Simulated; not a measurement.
# Re3Pt (P-6m2): single point from an input typed as a dict

Wanted for Re3Pt (P-6m2): a single point from an input typed as a dict.

All numbers are computed with the Python package of the program. Level of theory: DFT PBEsol, plane waves, PAW.

## 1. The system

The structure is hexagonal, space group P-6m2 (No. 187). Conventional cell: a = 2.788 Å, b = 2.788 Å, c = 9.004 Å, α = 90.00°, β = 90.00°, γ = 120.00°. Around Re (site symmetry -6m2) lie 12 Re at 2.74 to 2.79 Å. Re (site symmetry 3m) has 9 Re at 2.74 to 2.79 Å and 3 Pt at 2.80 Å as nearest neighbours. Pt (site symmetry -6m2) is surrounded by 6 Pt at 2.79 Å and 6 Re at 2.80 Å.

No structure file is read: the coordinates are typed or built in the script.

## 2. The code

deck_re3pt.py reads:

```python
import dft as az
import numpy as np

config = {
    'crystal': {
        'lattice': [[2.788128, 0.0, 0.0], [-1.394064, 2.41459, 0.0], [0.0, 0.0, 9.003892]],
        'atoms': [
            {'symbol': 'Re', 'position': [0.0, 0.0, 0.5]},
            {'symbol': 'Re', 'position': [0.666667, 0.333333, 0.254098]},
            {'symbol': 'Re', 'position': [0.666667, 0.333333, 0.745902]},
            {'symbol': 'Pt', 'position': [0.0, 0.0, 0.0]},
        ],
    },
    'kpoints': {'mp_grid': {'grid': [9, 9, 3]}},
    'hamiltonian': {'xc': 'pbesol'},
    'scf': {'occupations': {'method': 'gaussian', 'width': 0.15}},
    'output': {'forces': True, 'stress': True, 'eigenvalues': True},
}

out = az.Session.from_dict(config).plan().execute()
rep = out.report

print(f'free energy      {rep["free_energy_ev"]:.5f} eV')
print(f'per atom         {rep["free_energy_ev"] / len(out.lattice.sites):.5f} eV')
print(f'SCF iterations   {rep["n_iterations"]}  (converged: {rep["converged"]})')

fermi = rep['fermi_energy_ev']
print('levels less the Fermi level (eV) at the first k-points')
for k, levels in list(zip(rep['kpoints_frac'], rep['eigenvalues_ev']))[:4]:
    print('k = ({:.3f}, {:.3f}, {:.3f})'.format(*k))
    print('   ', ' '.join(f'{e - fermi:.3f}' for e in levels))

print('forces (eV/A)')
for site, force in zip(out.lattice.sites, rep['forces_ev_ang']):
    print(f'  {site.symbol:2s} {force[0]:9.4f} {force[1]:9.4f} {force[2]:9.4f}')

stress = np.array(rep['stress_gpa'])
print(f'pressure {np.trace(stress) / 3:.3f} GPa')
print('stress tensor, GPa, positive in compression')
print(np.round(stress, 3) + 0.0)
```

## 3. The run

Started as:

```bash
python deck_re3pt.py
```

What it wrote:

```text
DeckWarning: the atoms were moved onto the symmetric positions of the space group found under crystal.symmetry.tolerance 1.0e-5 (fractional; no operation is sought that the atoms, as they stand in a round, miss by more than twice it, and no atom is moved by as much as it), and the run [...]
DeckWarning: basis.ecutwfc = 420 eV, auto-derived from the records' recommended cutoffs: set by Re (normal level)
free energy      -44595.71579 eV
per atom         -11148.92895 eV
SCF iterations   7  (converged: True)
levels less the Fermi level (eV) at the first k-points
k = (0.000, 0.000, 0.000)
    -99.142 -80.092 -80.087 -79.720 -53.438 -53.082 -53.082 -42.322 -42.051 -41.521 -41.521 -41.508 -41.508 -41.370 -41.181 -41.181 -10.175 -8.080 -7.710 -6.897 -4.046 -4.003 -4.003 -2.728 -2.699 -2.699 -1.781 -1.760 -1.760 -1.343 -1.343 -1.132 -1.132 0.054 0.932 0.932 2.014 2.014
k = (0.000, 0.000, 0.333)
    -99.142 -80.092 -80.087 -79.720 -53.438 -53.082 -53.082 -42.327 -42.043 -41.521 -41.521 -41.508 -41.508 -41.373 -41.181 -41.181 -9.895 -8.930 -7.343 -6.742 -4.005 -4.005 -3.822 -2.720 -2.720 -2.337 -1.787 -1.723 -1.723 -1.433 -1.433 -0.963 -0.963 -0.792 0.713 0.713 2.091 2.091
k = (0.000, 0.111, 0.000)
    -99.139 -80.084 -80.080 -79.713 -53.433 -53.122 -53.091 -42.291 -42.047 -41.626 -41.619 -41.546 -41.531 -41.356 -41.271 -41.202 -9.711 -7.653 -7.286 -6.502 -4.268 -4.127 -3.687 -3.628 -2.684 -2.236 -2.157 -1.949 -1.661 -1.357 -1.231 -1.219 -0.830 -0.740 0.838 1.183 1.917 2.084
k = (0.000, 0.111, 0.333)
    -99.139 -80.084 -80.080 -79.713 -53.433 -53.122 -53.091 -42.296 -42.040 -41.627 -41.618 -41.546 -41.531 -41.357 -41.271 -41.202 -9.449 -8.493 -6.926 -6.289 -4.269 -3.879 -3.689 -3.522 -2.708 -2.484 -2.272 -2.048 -1.548 -1.367 -1.131 -1.061 -0.759 -0.652 0.523 0.592 2.073 2.531
forces (eV/A)
  Re   -0.0000   -0.0000    0.0000
  Re    0.0000    0.0000    0.0120
  Re    0.0000    0.0000   -0.0120
  Pt   -0.0000   -0.0000    0.0000
pressure -12.860 GPa
stress tensor, GPa, positive in compression
[[-13.083   0.      0.   ]
 [  0.    -13.083   0.   ]
 [  0.      0.    -12.413]]
```

(Warnings from the package without file and line, shortened.)

Wall time 5 s (1 thread of Arm Neoverse V1, shared host); peak memory 0.37 GiB.

## 4. Size and end state of the run

The report of the run holds:

```csv
item,value
SCF cycles in all,7
k-points solved,24
plane waves,1195
bands,38
valence electrons,63
free energy (eV),-44595.71579
Fermi level (eV),23.310
pressure (GPa; positive when compressed),-12.86
```

## 5. The command-line twin

Run from a file, the same calculation prints its log.

input.yaml reads:

```yaml
crystal:
  lattice:
    - [2.788128, 0.0, 0.0]
    - [-1.394064, 2.41459, 0.0]
    - [0.0, 0.0, 9.003892]
  atoms:
    - { symbol: Re, position: [0.0, 0.0, 0.5] }
    - { symbol: Re, position: [0.666667, 0.333333, 0.254098] }
    - { symbol: Re, position: [0.666667, 0.333333, 0.745902] }
    - { symbol: Pt, position: [0.0, 0.0, 0.0] }
kpoints:
  mp_grid: { grid: [9, 9, 3] }
hamiltonian:
  xc: pbesol
scf:
  occupations: { method: gaussian, width: 0.15 }
output:
  forces: true
  stress: true
  eigenvalues: true
```

Started as:

```bash
dft run input.yaml --threads 1 --pin off --max-ram 3072MiB --backend cpu --events-out ev --progress --plain --runs-dir out
```

What it wrote, cut to the lines that bear on the results:

```text
Warning: the atoms were moved onto the symmetric positions of the space group found under crystal.symmetry.tolerance 1.0e-5 (fractional; no operation is sought that the atoms, as they stand in a round, miss by more than twice it, and no atom is moved by as much as it), and the run uses [...]
Warning: RAYON_NUM_THREADS=1 ignored (pool sized by the plan → 1); use --threads N
[...]
Pseudopotentials: kind: paw
Pseudopotential: Re, paw, valence charge 15, recommended cutoff 420 eV (normal), Re.paw
Pseudopotential: Pt, paw, valence charge 18, recommended cutoff 420 eV (normal), Pt.paw
Functional definition: PBEsol
[...]
Crystal: 4 atoms, lattice volume = 60.616 Å³
Basis set: ecut = 420 eV, 1195 PW (Γ), exchange–correlation on 40×40×128 points (8 copies of the dense FFT grid, shifted against one another)
Bands: 38, of which v1, the nominal top of the filled ones, is band 32 counted from 1 (31 counted from 0)
Symmetry: 12 space group operations
Space group: P-6m2 (ITA 187), of the structure as read, at distance tolerance 3.9e-5 Å
k-points: 24 of 243 (time reversal used)
[...]
SCF iter   1: F=—  HF=-44595.841298 eV  |F-HF|=—  |Δ(HF+E_count)|=         —  Δρ=2.68e-2  dr2=2.55e0  ethr=1.77e-3  ⟨swp⟩=5.1  Hψ=3019  notcnv=0
[...]
SCF iter   7: F=-44595.715788 eV  HF=-44595.715788 eV  |F-HF|=2.00e-8  |Δ(HF+E_count)|=   3.25e-7  Δρ=8.59e-6  dr2=3.58e-8  ethr=1.59e-10  ⟨swp⟩=6.1  Hψ=3861  notcnv=0
[...]
SCF converged after 7 iterations
Free energy (F): -44595.715788 eV
[...]
E sigma→0 (E₀):  -44595.699221 eV
Entropy (-TS):   -0.033134 eV (-8.284 meV/atom)
Fermi energy:    23.310184 eV
[...]
--- Forces (eV/Å), atoms counted from 1 ---
  atom   1  Re    -0.00000000    -0.00000000     0.00000000
  atom   2  Re     0.00000000     0.00000000     0.01202299
  atom   3  Re     0.00000000     0.00000000    -0.01202299
  atom   4  Pt    -0.00000000    -0.00000000     0.00000000
[...]
--- Stress (GPa, compression-positive) ---
      -13.082784       0.000000      -0.000000
        0.000000     -13.082784      -0.000000
       -0.000000      -0.000000     -12.413317
  P = ⅓ Tr σ = -12.8596 GPa (-128.596 kbar)
--- Band table (eV; the first three rows and the last of 24) ---
[...]
```

It took 4.8 s on 1 thread of Arm Neoverse V1, shared host; peak memory 0.31 GiB.

Script and command line differ by 0.000 meV in the energy.

## 6. Results

| quantity | value |
| --- | --- |
| free energy | -44595.7158 eV (-11148.9289 eV/atom) |
| gap on the mesh | none |
| pressure | -12.86 GPa |
| largest force | 0.012 eV/Å |

In words: Filled and empty levels meet on the mesh: no gap at this level. The pressure of -12.9 GPa means that the cell would shrink if relaxed at this level. The forces are small. Caveats:
- Absolute energies stand on the zero of these potentials, so only differences at equal settings mean something.
- The computed bands are complete only to about 2.0 eV above the Fermi level.
- For a metal this k-point mesh is coarse: forces and stresses can move by several per cent on a finer one, and energies by some meV an atom.
- The free energy holds a sizeable smearing term, which stands for no physical temperature.
- At these settings the cell as given stands under about -13 GPa, so it isn't at this functional's equilibrium volume.
- The structure comes from a database of computed cells and needn't be a stable or known phase.
- Gaps and levels are Kohn-Sham values on a finite set of k-points, without spin-orbit coupling.
